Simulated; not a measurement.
# Ta2O5: interstitial Si

Aim: put interstitial Si into a supercell of Ta2O5 (P2/m host), relax it, and see where its spin, its levels and any extra charge sit.

Program: an electronic-structure code. Level of theory: DFT PBE, scalar-relativistic, plane waves, PAW. These are calculated values, not measurements.

## Step 1: Starting point

Symmetry: P2/m, No. 10, monoclinic system. Conventional cell: a = 3.841 Å, b = 3.863 Å, c = 6.778 Å, α = 90.00°, β = 105.57°, γ = 90.00°. Ta (site symmetry m) has 6 O at 1.90 to 2.21 Å in its first shell of neighbours. O (site symmetry m) is surrounded by 2 Ta at 1.93 Å. O (site symmetry m) is surrounded by 3 Ta at 1.98 to 2.21 Å. O (site symmetry 2/m) is surrounded by 2 Ta at 1.90 Å.

Structure file:

```
Ta O
1.0
     2.02247   -3.86272    6.52896
    -5.66035    3.86272    6.52896
    -7.68282   -7.72543    0.00000
Ta O
16 40
Direct
  0.55804 0.23327 0.83762
  0.05804 0.73327 0.83762
  0.30804 0.48327 0.58762
  0.80804 0.98327 0.58762
  0.05804 0.73327 0.33762
  0.55804 0.23327 0.33762
  0.80804 0.98327 0.08762
  0.30804 0.48327 0.08762
  0.19196 0.01673 0.91238
  0.69196 0.51673 0.91238
  0.94196 0.26673 0.66238
  0.44196 0.76673 0.66238
  0.69196 0.51673 0.41238
  0.19196 0.01673 0.41238
  0.44196 0.76673 0.16238
  0.94196 0.26673 0.16238
  0.43970 0.35863 0.70947
  0.93970 0.85863 0.70947
  0.18970 0.60863 0.45947
  0.68970 0.10863 0.45947
  0.93970 0.85863 0.20947
  0.43970 0.35863 0.20947
  0.68970 0.10863 0.95947
  0.18970 0.60863 0.95947
  0.06030 0.14137 0.79053
  0.56030 0.64137 0.79053
  0.81030 0.39137 0.54053
  0.31030 0.89137 0.54053
  0.56030 0.64137 0.29053
  0.06030 0.14137 0.29053
  0.31030 0.89137 0.04053
  0.81030 0.39137 0.04053
  0.48275 0.38787 0.95256
  0.98275 0.88787 0.95256
  0.23275 0.63787 0.70256
  0.73275 0.13787 0.70256
  0.98275 0.88787 0.45256
  0.48275 0.38787 0.45256
  0.73275 0.13787 0.20256
  0.23275 0.63787 0.20256
  0.26725 0.86213 0.79744
  0.76725 0.36213 0.79744
  0.01725 0.11213 0.54744
  0.51725 0.61213 0.54744
  0.76725 0.36213 0.29744
  0.26725 0.86213 0.29744
  0.51725 0.61213 0.04744
  0.01725 0.11213 0.04744
  0.37500 0.12500 0.87500
  0.87500 0.62500 0.87500
  0.12500 0.37500 0.62500
  0.62500 0.87500 0.62500
  0.87500 0.62500 0.37500
  0.37500 0.12500 0.37500
  0.62500 0.87500 0.12500
  0.12500 0.37500 0.12500
```

The runs take a perfect supercell of 56 atoms; the defect goes to fractional position (0.750, 0.750, 0.000).

## Step 2: The perfect supercell

input.yaml reads:

```yaml
crystal:
  lattice:
    - [2.022466, -3.862716, 6.528959]
    - [-5.66035, 3.862716, 6.528959]
    - [-7.682816, -7.725432, 1.0e-06]
  atoms:
    - { symbol: Ta, position: [0.55804, 0.233274, 0.837617] }
    - { symbol: Ta, position: [0.05804, 0.733274, 0.837617] }
    - { symbol: Ta, position: [0.30804, 0.483274, 0.587617] }
    - { symbol: Ta, position: [0.80804, 0.983274, 0.587617] }
    - { symbol: Ta, position: [0.05804, 0.733274, 0.337617] }
    - { symbol: Ta, position: [0.55804, 0.233274, 0.337617] }
    - { symbol: Ta, position: [0.80804, 0.983274, 0.087617] }
    - { symbol: Ta, position: [0.30804, 0.483274, 0.087617] }
    - { symbol: Ta, position: [0.19196, 0.016726, 0.912383] }
    - { symbol: Ta, position: [0.69196, 0.516726, 0.912383] }
    - { symbol: Ta, position: [0.94196, 0.266726, 0.662383] }
    - { symbol: Ta, position: [0.44196, 0.766726, 0.662383] }
    - { symbol: Ta, position: [0.69196, 0.516726, 0.412383] }
    - { symbol: Ta, position: [0.19196, 0.016726, 0.412383] }
    - { symbol: Ta, position: [0.44196, 0.766726, 0.162383] }
    - { symbol: Ta, position: [0.94196, 0.266726, 0.162383] }
    - { symbol: O, position: [0.439696, 0.358634, 0.709469] }
    - { symbol: O, position: [0.939696, 0.858634, 0.709469] }
    - { symbol: O, position: [0.189696, 0.608634, 0.459469] }
    - { symbol: O, position: [0.689696, 0.108634, 0.459469] }
    - { symbol: O, position: [0.939696, 0.858634, 0.209469] }
    - { symbol: O, position: [0.439696, 0.358634, 0.209469] }
    - { symbol: O, position: [0.689696, 0.108634, 0.959469] }
    - { symbol: O, position: [0.189696, 0.608634, 0.959469] }
    - { symbol: O, position: [0.060304, 0.141366, 0.790531] }
    - { symbol: O, position: [0.560304, 0.641366, 0.790531] }
    - { symbol: O, position: [0.810304, 0.391366, 0.540531] }
    - { symbol: O, position: [0.310304, 0.891366, 0.540531] }
    - { symbol: O, position: [0.560304, 0.641366, 0.290531] }
    - { symbol: O, position: [0.060304, 0.141366, 0.290531] }
    - { symbol: O, position: [0.310304, 0.891366, 0.040531] }
    - { symbol: O, position: [0.810304, 0.391366, 0.040531] }
    - { symbol: O, position: [0.482751, 0.387871, 0.95256] }
    - { symbol: O, position: [0.982751, 0.887871, 0.95256] }
    - { symbol: O, position: [0.232751, 0.637871, 0.70256] }
    - { symbol: O, position: [0.732751, 0.137871, 0.70256] }
    - { symbol: O, position: [0.982751, 0.887871, 0.45256] }
    - { symbol: O, position: [0.482751, 0.387871, 0.45256] }
    - { symbol: O, position: [0.732751, 0.137871, 0.20256] }
    - { symbol: O, position: [0.232751, 0.637871, 0.20256] }
    - { symbol: O, position: [0.267249, 0.862129, 0.79744] }
    - { symbol: O, position: [0.767249, 0.362129, 0.79744] }
    - { symbol: O, position: [0.017249, 0.112129, 0.54744] }
    - { symbol: O, position: [0.517249, 0.612129, 0.54744] }
    - { symbol: O, position: [0.767249, 0.362129, 0.29744] }
    - { symbol: O, position: [0.267249, 0.862129, 0.29744] }
    - { symbol: O, position: [0.517249, 0.612129, 0.04744] }
    - { symbol: O, position: [0.017249, 0.112129, 0.04744] }
    - { symbol: O, position: [0.375, 0.125, 0.875] }
    - { symbol: O, position: [0.875, 0.625, 0.875] }
    - { symbol: O, position: [0.125, 0.375, 0.625] }
    - { symbol: O, position: [0.625, 0.875, 0.625] }
    - { symbol: O, position: [0.875, 0.625, 0.375] }
    - { symbol: O, position: [0.375, 0.125, 0.375] }
    - { symbol: O, position: [0.625, 0.875, 0.125] }
    - { symbol: O, position: [0.125, 0.375, 0.125] }
basis:
  ecutwfc: 420
  fft_grid_basis: typed
kpoints:
  mp_grid: { grid: [2, 1, 1] }
hamiltonian:
  xc: pbe
  pseudopotentials: { kind: paw }
scf:
  occupations: { method: gaussian, width: 0.05 }
output:
  forces: true
  stress: false
  eigenvalues: true
  bader: false
  write_density: true
  volumetric_format: npy
```

On the command line:

```
> dft run input.yaml --threads 8 --pin off --max-ram 16384MiB --backend cpu --events-out ev --progress --plain --runs-dir out
```

What it wrote, shortened:

```text
Warning: RAYON_NUM_THREADS=8 ignored (pool sized by the plan → 8); use --threads N
[...]
Pseudopotentials: kind: paw
Pseudopotential: Ta, paw, valence charge 13, recommended cutoff 420 eV (normal), Ta.paw
Pseudopotential: O, paw, valence charge 6, recommended cutoff 420 eV (normal), O.paw
Functional definition: PBE
[...]
Crystal: 56 atoms, lattice volume = 775.028 Å³
Basis set: ecut = 420 eV, 15167 PW (Γ), exchange–correlation on 108×128×150 points (8 copies of the dense FFT grid, shifted against one another)
Bands: 280, of which v1, the nominal top of the filled ones, is band 224 counted from 1 (223 counted from 0)
Symmetry: 16 space group operations
Space group: P2/m (ITA 10), of the structure as read, at distance tolerance 9.2e-5 Å
[...]
SCF iter   9: F=-181673.198082 eV  HF=-181673.198082 eV  |F-HF|=1.82e-8  |Δ(HF+E_count)|=   1.56e-8  Δρ=1.12e-6  dr2=1.21e-8  ethr=2.23e-11  ⟨swp⟩=10.0  Hψ=1937  notcnv=0
[...]
SCF converged after 9 iterations
Free energy (F): -181673.198082 eV
[...]
E sigma→0 (E₀):  -181673.198082 eV
Fermi energy:    8.242387 eV
[...]
--- Forces (eV/Å), atoms counted from 1 ---
  atom   1  Ta    -0.04041182     0.00428896     0.02447621
  atom   2  Ta    -0.04041182     0.00428896     0.02447621
  atom   3  Ta    -0.04041182     0.00428896     0.02447621
  atom   4  Ta    -0.04041182     0.00428896     0.02447621
  atom   5  Ta    -0.04041182     0.00428896     0.02447621
  atom   6  Ta    -0.04041182     0.00428896     0.02447621
  atom   7  Ta    -0.04041182     0.00428896     0.02447621
  atom   8  Ta    -0.04041182     0.00428896     0.02447621
[...]
--- Band table (eV) ---
[...]
```

Run time: 5.4 s. Hardware: 8 threads of Arm Neoverse V2, shared host; peak memory 2.2 GiB.

## Step 3: Relaxing the defect cell

Atoms within 3.2 Å of the site are nudged at random by about 0.03 Å, and the nearest get small starting moments, so that symmetry and spin can break.

Edit input.yaml of step 2 so:

```diff
@@ -7,3 +7,3 @@
     - { symbol: Ta, position: [0.55804, 0.233274, 0.837617] }
-    - { symbol: Ta, position: [0.05804, 0.733274, 0.837617] }
+    - { symbol: Ta, position: [0.0594944534, 0.7278704706, 0.8430171072] }
     - { symbol: Ta, position: [0.30804, 0.483274, 0.587617] }
@@ -12,6 +12,6 @@
     - { symbol: Ta, position: [0.55804, 0.233274, 0.337617] }
-    - { symbol: Ta, position: [0.80804, 0.983274, 0.087617] }
+    - { symbol: Ta, position: [0.8140885081, 0.9818633425, 0.0830493508] }
     - { symbol: Ta, position: [0.30804, 0.483274, 0.087617] }
     - { symbol: Ta, position: [0.19196, 0.016726, 0.912383] }
-    - { symbol: Ta, position: [0.69196, 0.516726, 0.912383] }
+    - { symbol: Ta, position: [0.6847409215, 0.5199422095, 0.912954484] }
     - { symbol: Ta, position: [0.94196, 0.266726, 0.662383] }
@@ -20,3 +20,3 @@
     - { symbol: Ta, position: [0.19196, 0.016726, 0.412383] }
-    - { symbol: Ta, position: [0.44196, 0.766726, 0.162383] }
+    - { symbol: Ta, position: [0.437405178, 0.7714968491, 0.1622958776] }
     - { symbol: Ta, position: [0.94196, 0.266726, 0.162383] }
@@ -39,3 +39,3 @@
     - { symbol: O, position: [0.482751, 0.387871, 0.95256] }
-    - { symbol: O, position: [0.982751, 0.887871, 0.95256] }
+    - { symbol: O, position: [0.9774809591, 0.8927701504, 0.9562177898], spin: 0.5 }
     - { symbol: O, position: [0.232751, 0.637871, 0.70256] }
@@ -52,6 +52,6 @@
     - { symbol: O, position: [0.267249, 0.862129, 0.29744] }
-    - { symbol: O, position: [0.517249, 0.612129, 0.04744] }
+    - { symbol: O, position: [0.5204926254, 0.6118632952, 0.0485793586], spin: 0.5 }
     - { symbol: O, position: [0.017249, 0.112129, 0.04744] }
     - { symbol: O, position: [0.375, 0.125, 0.875] }
-    - { symbol: O, position: [0.875, 0.625, 0.875] }
+    - { symbol: O, position: [0.8788551918, 0.6291535713, 0.8764665042], spin: 0.5 }
     - { symbol: O, position: [0.125, 0.375, 0.625] }
@@ -60,4 +60,7 @@
     - { symbol: O, position: [0.375, 0.125, 0.375] }
-    - { symbol: O, position: [0.625, 0.875, 0.125] }
+    - { symbol: O, position: [0.6163666673, 0.8784142801, 0.1281827213], spin: 0.5 }
     - { symbol: O, position: [0.125, 0.375, 0.125] }
+    - { symbol: Si, position: [0.7470938335, 0.7477577982, -0.0001724046], spin: 0.5 }
+magnetization:
+  spin_polarized: true
 basis:
@@ -75,5 +78,10 @@
   stress: false
-  eigenvalues: true
+  eigenvalues: false
   bader: false
-  write_density: true
+  write_density: false
   volumetric_format: npy
+  populations: true
+relax:
+  adjacent_minimum: "off"
+  max_steps: 30
+  f_tol: 0.05
```

On the command line:

```
> dft run input.yaml --threads 8 --pin off --max-ram 16384MiB --backend cpu --events-out ev --progress --plain --runs-dir out
```

What it wrote:

```text
settings of this run that can trade accuracy for cost: output.eigenvalues: false. Do not mix this run's numbers with those of runs without the same settings; the input reference describes each key
Warning: RAYON_NUM_THREADS=8 ignored (pool sized by the plan → 8); use --threads N
Engine: dft, aarch64-unknown-linux-gnu
[... 3 set-up lines as earlier in the session ...]
Pseudopotential: Si, paw, valence charge 4, recommended cutoff 420 eV (normal), Si.paw
[... 1 set-up line as earlier in the session ...]
  parameter kappa = 0.804
  parameter beta = 0.06672455060314922
  exchange = pbe_x(kappa = kappa, mu = beta*pi^2/3)
  correlation = pbe_c(beta = beta)
Crystal: 57 atoms, lattice volume = 775.028 Å³
Basis set: ecut = 420 eV, 15167 PW (Γ), exchange–correlation on 108×128×150 points (8 copies of the dense FFT grid, shifted against one another)
Bands: 285, of which v1, the nominal top of the filled ones, is band 226 counted from 1 (225 counted from 0)
Symmetry: 1 space group operations
Space group: P1 (ITA 1), of the structure as read, at distance tolerance 9.2e-5 Å
Magnetic group: BNS 1.1 (UNI 1), of the structure as read, at distance tolerance 9.2e-5 Å
k-points: 2
Non-local potential: Ta, projectors of the file, l = 0: 3, l = 1: 2, l = 2: 2, l = 3: 1
Non-local potential: O, projectors of the file, l = 0: 2, l = 1: 2, l = 2: 1
Non-local potential: Si, projectors of the file, l = 0: 2, l = 1: 2, l = 2: 2
PAW form: soft (Blöchl's): semilocal exchange-correlation on the pseudo side does not see the compensation charge
PAW one-centre angular grid: Ta, 590 points (default); XC on 64 Gauss nodes
PAW one-centre angular grid: O, 110 points (default); XC on 64 Gauss nodes
PAW one-centre angular grid: Si, 110 points (default); XC on 64 Gauss nodes
Initial density: superposition of atomic densities (chi_scale 0.1, normalization cell, long waves kept (reshape's long-wave potential 0.22 eV rms))
Starting moments: Σ|m| = 2.5 μB on 5 of 57 sites
Initial wavefunctions: pseudopotential atomic-orbital guess
Functional: x = pbe(κ = 0.804, μ = 0.2195149727645171), c = pbe(β = 0.06672455060314922)
SCF iter   1: F=—  HF=-182299.310934 eV  |F-HF|=—  |Δ(HF+E_count)|=         —  Δρ=3.72e-2 (↑3.72e-2 ↓3.63e-2)  dr2=3.87e1  dr2_m=4.48e-1  M=0.737 μB ∫|m|=0.932 μB  β_m=0.30  ethr=3.10e-3  ⟨swp⟩=5.0  Hψ=4253  notcnv=0  defer=86
Mixer restart at iter 1: flushing history
preconditioner: auto → Kerker (q_TF=auto, 2.494 Å⁻¹)  [metal: Δε(μ)=0.032 eV  Ē_g=11.845 eV  σ=0.050 eV  W_gap=0.35  n_scr=206 (ndim 8)  ℏωp=24.0 eV  f_vac=0.074  D(μ)=14.61/eV (n_scr^D=84)]
spin=Collinear: Kerker preconditioning applied to the charge; magnetization (m = ρ↑ − ρ↓) channel mixes plain (no charge-response kernel on spin).
SCF iter   2: F=—  HF=-182296.727659 eV  |F-HF|=—  |Δ(HF+E_count)|=    2.58e0  Δρ=2.40e-2 (↑2.28e-2 ↓2.40e-2)  dr2=1.49e1  dr2_m=3.00e-1  M=0.417 μB ∫|m|=0.627 μB  β_m=0.49  ethr=3.10e-3  ⟨swp⟩=2.0  Hψ=1785  notcnv=0  defer=210
preconditioner: auto → Resta (q_TF=auto, 2.494 Å⁻¹)  ε∞=5.3  [insulator: Δε(μ)=0.121 eV  Ē_g=11.572 eV  σ=0.050 eV  W_gap=0.59  n_scr=206 (ndim 8)  ℏωp=24.0 eV  f_vac=0.076  D(μ)=15.41/eV (n_scr^D=92)  ε∞_Penn≈5.3]
spin=Collinear: Resta preconditioning applied to the charge; magnetization (m = ρ↑ − ρ↓) channel mixes plain (no charge-response kernel on spin).
SCF iter   3: F=—  HF=-182301.077428 eV  |F-HF|=—  |Δ(HF+E_count)|=    4.35e0  Δρ=1.11e-2 (↑9.47e-3 ↓1.11e-2)  dr2=3.50e0  dr2_m=8.39e-2  M=0.000 μB ∫|m|=0.257 μB  β_m=0.68  ethr=3.10e-3  ⟨swp⟩=2.5  Hψ=1810  notcnv=0  defer=210
SCF iter   4: F=—  HF=-182301.840741 eV  |F-HF|=—  |Δ(HF+E_count)|=   7.63e-1  Δρ=3.82e-3 (↑3.82e-3 ↓3.79e-3)  dr2=4.23e-1  dr2_m=1.22e-3  M=-0.000 μB ∫|m|=0.043 μB  β_m=0.74  ethr=7.74e-4  ⟨swp⟩=3.0  Hψ=2012  notcnv=0  defer=202
[... 136 lines left out ...]
    - { symbol: O, position: [0.33399457330762944, 0.9009361551390238, 0.037573168775482724] }
    - { symbol: O, position: [0.808579725156876, 0.4048128490216375, 0.04216349948175907] }
    - { symbol: O, position: [0.4887321095363759, 0.3837350222182108, 0.9645087307337243] }
    - { symbol: O, position: [1.0351186661498697, 0.8829747081179071, 0.9686970226509981] }
    - { symbol: O, position: [0.22112343141298957, 0.6487466565300462, 0.6932450589977519] }
    - { symbol: O, position: [0.7292076790225497, 0.14762801457886227, 0.6986564308565383] }
    - { symbol: O, position: [0.9843071942582499, 0.8760774085509639, 0.4697624780276504] }
    - { symbol: O, position: [0.48773031915239823, 0.3772709681781818, 0.45969335639189024] }
    - { symbol: O, position: [0.7286923436824746, 0.13741513010231732, 0.197627915691576] }
    - { symbol: O, position: [0.21731028468026398, 0.640690339794981, 0.20194122532358533] }
    - { symbol: O, position: [0.2783376117067356, 0.8572873140339508, 0.7984092090637536] }
    - { symbol: O, position: [0.777244153330955, 0.36018823475275524, 0.8028663444763806] }
    - { symbol: O, position: [0.013048776546931748, 0.10606047386637986, 0.5512150563795294] }
    - { symbol: O, position: [0.5137581110120338, 0.6129177308265666, 0.5406489854101814] }
    - { symbol: O, position: [0.7666770653406816, 0.35030588583027605, 0.3029879279559348] }
    - { symbol: O, position: [0.2627156460727218, 0.857154978403341, 0.30438032782417457] }
    - { symbol: O, position: [0.49734453763092146, 0.6138259031901343, 0.052072011892374925] }
    - { symbol: O, position: [0.024738522330112103, 0.12199614953934626, 0.04121143286513959] }
    - { symbol: O, position: [0.38940786885077194, 0.12767338966191122, 0.8744190105178344] }
    - { symbol: O, position: [0.8823180963642847, 0.6226165282046301, 0.863337842965343] }
    - { symbol: O, position: [0.1289197920498697, 0.3722230538085234, 0.630503806202323] }
    - { symbol: O, position: [0.6316799570523761, 0.8648922091291529, 0.627735740720067] }
    - { symbol: O, position: [0.8646846763870724, 0.627815352242353, 0.3751404977968146] }
    - { symbol: O, position: [0.3720879239693749, 0.12457038523408662, 0.3710783532581957] }
    - { symbol: O, position: [0.6162154959152495, 0.8814387845289609, 0.15599319697779687] }
    - { symbol: O, position: [0.12243214193341614, 0.3715796239381938, 0.13702134483106065] }
    - { symbol: Si, position: [0.7438833219664007, 0.8086379882908383, -0.11358725853248927] }
--- Löwdin populations: 57 sites ---
  site symbol       q [e]    m [muB]
     0     Ta     11.2402     0.0000
     1     Ta     11.3924     0.0000
     2     Ta     11.2269     0.0000
     3     Ta     11.2203    -0.0000
     4     Ta     11.2346    -0.0000
     5     Ta     11.2108    -0.0000
     6     Ta     11.3708    -0.0000
     7     Ta     11.2245     0.0000
     8     Ta     11.2376    -0.0000
     9     Ta     11.3922     0.0000
    10     Ta     11.2322     0.0000
    11     Ta     11.2523     0.0000
    12     Ta     11.2302    -0.0000
    13     Ta     11.2389    -0.0000
    14     Ta     11.2602     0.0000
    15     Ta     11.2344     0.0000
    16      O      6.6563     0.0000
    17      O      6.7293    -0.0000
    18      O      6.6643    -0.0000
    19      O      6.6170     0.0000
    20      O      6.6562     0.0000
    21      O      6.6181    -0.0000
    22      O      6.6567    -0.0000
    23      O      6.5954    -0.0000
    24      O      6.6605    -0.0000
    25      O      6.6407    -0.0000
    26      O      6.6607    -0.0000
    27      O      6.6519    -0.0000
    28      O      6.6548     0.0000
    29      O      6.6529     0.0000
    30      O      6.6514    -0.0000
    31      O      6.6515    -0.0000
    32      O      6.6786    -0.0000
    33      O      6.6342    -0.0000
    34      O      6.6928     0.0000
    35      O      6.6860    -0.0000
    36      O      6.6837    -0.0000
    37      O      6.6975     0.0000
    38      O      6.6846    -0.0000
    39      O      6.6756    -0.0000
    40      O      6.6877    -0.0000
    41      O      6.6806     0.0000
    42      O      6.6946    -0.0000
    43      O      6.6769    -0.0000
    44      O      6.6823     0.0000
    45      O      6.6716    -0.0000
    46      O      6.6745     0.0000
    47      O      6.6615     0.0000
    48      O      6.6189    -0.0000
    49      O      6.6074     0.0000
    50      O      6.6031    -0.0000
    51      O      6.6246    -0.0000
    52      O      6.6118    -0.0000
    53      O      6.6065     0.0000
    54      O      6.5901     0.0000
    55      O      6.6212     0.0000
    56     Si      3.5146    -0.0000
  spilling = 0.004697 (of n_electrons = 452.000000)
settings of this run that can trade accuracy for cost: output.eigenvalues: false. Do not mix this run's numbers with those of runs without the same settings; the input reference describes each key
```

It took 5.5 min on 8 threads of Arm Neoverse V2, shared host; peak memory 3.5 GiB.

```tsv
step	energy from step 1 (eV)	largest force component (eV/Å)
1	0.000	4.601
2	-1.892	1.659
3	-2.450	1.000
4	-2.589	0.877
5	-2.687	0.733
6	-2.855	0.497
7	-2.981	0.711
8	-3.099	0.541
9	-3.206	0.415
10	-3.313	0.405
11	-3.534	0.692
12	-3.712	0.637
13	-3.741	0.813
14	-3.706	0.706
15	-3.824	0.205
16	-3.796	0.514
17	-3.843	0.108
18	-3.849	0.150
19	-3.853	0.087
20	-3.858	0.097
21	-3.863	0.122
22	-3.869	0.094
23	-3.875	0.116
24	-3.881	0.093
25	-3.885	0.071
26	-3.889	0.065
27	-3.891	0.048
```

[end of part 1 of 4]
